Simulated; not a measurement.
# The first electron to leave Rn⁹⁺

Rn⁹⁺ stands in [Xe] 4f14 5d(3/2: 4, 5/2: 5). From which sub-shell is an electron easiest to take? Each removal is a run of its own. The parent's configuration is the lowest that an earlier search found at this level.

Program: a radial shooting solver on a logarithmic mesh, Libxc functionals. Level of theory: Dirac Kohn-Sham, relativistic LDA (MacDonald-Vosko exchange, VWN5 correlation), spin-unpolarised, spherical densities, finite nucleus. These are calculated values, not measurements, unless marked.

## Step 1: The system

| Property | Result |
| --- | --- |
| element | radon (Z = 86) |
| charge | +9 |
| electrons | 77 |
| configuration | [Xe] 4f14 5d(3/2: 4, 5/2: 5) |
| nuclear rms radius | 5.6915 fm |

In the logs a row gives level, spin channel, occupation and eigenvalue; Etot, Ekin, Encl (electron-nucleus), Eh (Hartree) and Exc are energies, all in hartree; err is the last residual, it the number of iterations.

A shell typed twice in an input gives the lower j, then the higher j.

## Step 2: The parent, Rn⁹⁺

The parent was computed earlier with the same settings: E = -23526.236119 hartree. Its outer levels (eV):

```
level  occupation  energy (eV)
4d5/2           6      -633.20
4f5/2           6      -348.39
4f7/2           8      -341.32
5s1/2           2      -325.01
5p1/2           2      -276.02
5p3/2           4      -242.42
5d3/2           4      -170.27
5d5/2           5      -165.32
```

## Step 3: Remove 5d5/2: [Xe] 4f14 5d(3/2: 4, 5/2: 4)

The run's settings:

```text
Z 86
configuration [Xe] 4f14 5d4 5d4
relativity Dirac
functional lda_x_rel,vwn5
spin unpolarised
j_filling energy
nucleus finite rms 5.6915 fm
c 137.035999084
```

Log:

```text
1s1/2   1   2.0000       -3593.05829970
2s1/2   1   2.0000        -659.08376855
2p1/2   1   2.0000        -635.07806529
2p3/2   1   4.0000        -535.47853177
3s1/2   1   2.0000        -165.98225222
3p1/2   1   2.0000        -154.95132835
3p3/2   1   4.0000        -132.39360111
3d3/2   1   4.0000        -114.28495435
3d5/2   1   6.0000        -109.53059724
4s1/2   1   2.0000         -43.79662992
4p1/2   1   2.0000         -38.90645746
4p3/2   1   4.0000         -33.21580684
4d3/2   1   4.0000         -25.23780862
4d5/2   1   6.0000         -24.16991892
4f5/2   1   6.0000         -13.70183446
4f7/2   1   8.0000         -13.44161572
5s1/2   1   2.0000         -12.79171032
5p1/2   1   2.0000         -10.98189504
5p3/2   1   4.0000          -9.72719665
5d3/2   1   4.0000          -7.04093074
5d5/2   1   4.0000          -6.85128742
Etot -23519.774539765116
Ekin 27740.768772802272
Encl -59441.724306740536
Eh 8534.33983673869
Exc -353.1588425655418
err 6.203003135121858e-09
it 14
```

E − E(parent) = 175.83 eV.

## Step 4: Remove 5d3/2: [Xe] 4f14 5d(3/2: 3, 5/2: 5)

Settings, as their differences from step 3:

```diff
@@ -1,3 +1,3 @@
 Z 86
-configuration [Xe] 4f14 5d4 5d4
+configuration [Xe] 4f14 5d3 5d5
 relativity Dirac
```

Log:

```text
1s1/2   1   2.0000       -3593.08038152
2s1/2   1   2.0000        -659.10348464
2p1/2   1   2.0000        -635.09857649
2p3/2   1   4.0000        -535.49847773
3s1/2   1   2.0000        -165.99908063
3p1/2   1   2.0000        -154.96826096
3p3/2   1   4.0000        -132.41040482
3d3/2   1   4.0000        -114.30184170
3d5/2   1   6.0000        -109.54739662
4s1/2   1   2.0000         -43.81225203
4p1/2   1   2.0000         -38.92209926
4p3/2   1   4.0000         -33.23132378
4d3/2   1   4.0000         -25.25329454
4d5/2   1   6.0000         -24.18534335
4f5/2   1   6.0000         -13.71707800
4f7/2   1   8.0000         -13.45682405
5s1/2   1   2.0000         -12.80309107
5p1/2   1   2.0000         -10.99269432
5p3/2   1   4.0000          -9.73677465
5d3/2   1   3.0000          -7.04898110
5d5/2   1   5.0000          -6.85900843
Etot -23519.584731777144
Ekin 27740.200223022766
Encl -59439.839043812135
Eh 8533.186448284509
Exc -353.1323592722846
err 6.18558375346303e-09
it 14
```

E − E(parent) = 180.99 eV.

## Step 5: Remove 5p3/2: [Kr] 4d10 4f14 5s2 5p(1/2: 2, 3/2: 3) 5d(3/2: 4, 5/2: 5)

Settings, as their differences from step 4:

```diff
@@ -1,3 +1,3 @@
 Z 86
-configuration [Xe] 4f14 5d3 5d5
+configuration [Kr] 4d10 4f14 5s2 5p2 5p3 5d4 5d5
 relativity Dirac
```

Log:

```text
1s1/2   1   2.0000       -3593.20033442
2s1/2   1   2.0000        -659.18393212
2p1/2   1   2.0000        -635.18602546
2p3/2   1   4.0000        -535.58067551
3s1/2   1   2.0000        -166.07705900
3p1/2   1   2.0000        -155.04695312
3p3/2   1   4.0000        -132.48862091
3d3/2   1   4.0000        -114.37754128
3d5/2   1   6.0000        -109.62313440
4s1/2   1   2.0000         -43.88892988
4p1/2   1   2.0000         -38.99880351
4p3/2   1   4.0000         -33.30734030
4d3/2   1   4.0000         -25.32837737
4d5/2   1   6.0000         -24.26014703
4f5/2   1   6.0000         -13.79118526
4f7/2   1   8.0000         -13.53076049
5s1/2   1   2.0000         -12.85525911
5p1/2   1   2.0000         -11.04203956
5p3/2   1   3.0000          -9.78029430
5d3/2   1   4.0000          -7.08518478
5d5/2   1   5.0000          -6.89369396
Etot -23516.8932702983
Ekin 27737.36372268585
Encl -59429.06873616215
Eh 8527.809031607738
Exc -352.99728842973065
err 6.442387643449728e-09
it 14
```

E − E(parent) = 254.23 eV.

## Step 6: Remove 5p1/2: [Kr] 4d10 4f14 5s2 5p(1/2: 1, 3/2: 4) 5d(3/2: 4, 5/2: 5)

Settings, as their differences from step 5:

```diff
@@ -1,3 +1,3 @@
 Z 86
-configuration [Kr] 4d10 4f14 5s2 5p2 5p3 5d4 5d5
+configuration [Kr] 4d10 4f14 5s2 5p1 5p4 5d4 5d5
 relativity Dirac
```

Log:

```text
1s1/2   1   2.0000       -3593.29957394
2s1/2   1   2.0000        -659.25614535
2p1/2   1   2.0000        -635.26026391
2p3/2   1   4.0000        -535.65227515
3s1/2   1   2.0000        -166.14215151
3p1/2   1   2.0000        -155.11262704
3p3/2   1   4.0000        -132.55339134
3d3/2   1   4.0000        -114.44260402
3d5/2   1   6.0000        -109.68798367
4s1/2   1   2.0000         -43.94951841
4p1/2   1   2.0000         -39.05941807
4p3/2   1   4.0000         -33.36698373
4d3/2   1   4.0000         -25.38760602
4d5/2   1   6.0000         -24.31900141
4f5/2   1   6.0000         -13.84909393
4f7/2   1   8.0000         -13.58844835
5s1/2   1   2.0000         -12.89010351
5p1/2   1   1.0000         -11.07438664
5p3/2   1   4.0000          -9.80746680
5d3/2   1   4.0000          -7.10658449
5d5/2   1   5.0000          -6.91388120
Etot -23515.628936770136
Ekin 27732.692877650625
Encl -59418.96590869657
Eh 8523.559268384732
Exc -352.9151741089217
err 6.396469765990653e-09
it 14
```

E − E(parent) = 288.64 eV.

## Step 7: Results

```
        case                                       final configuration  Δ-SCF (eV)  −ε of the level emptied (eV)
remove 5d5/2                              [Xe] 4f14 5d(3/2: 4, 5/2: 4)      175.83                        165.32
remove 5d3/2                              [Xe] 4f14 5d(3/2: 3, 5/2: 5)      180.99                        170.27
remove 5p3/2  [Kr] 4d10 4f14 5s2 5p(1/2: 2, 3/2: 3) 5d(3/2: 4, 5/2: 5)      254.23                        242.42
remove 5p1/2  [Kr] 4d10 4f14 5s2 5p(1/2: 1, 3/2: 4) 5d(3/2: 4, 5/2: 5)      288.64                        276.02
```

In words: Removal from 5d5/2 costs least (175.83 eV), ahead of 5d3/2 (180.99 eV). 5d5/2 is also the highest occupied level of the parent. NIST lists 174 eV (theoretical), between the same two configurations. Spin polarisation and multiplet splitting are left out, so open shells lie too high by an amount that depends on their filling.

Cost: 5 timed runs behind this took 0.13 s of wall time each, on one thread (processor not recorded).
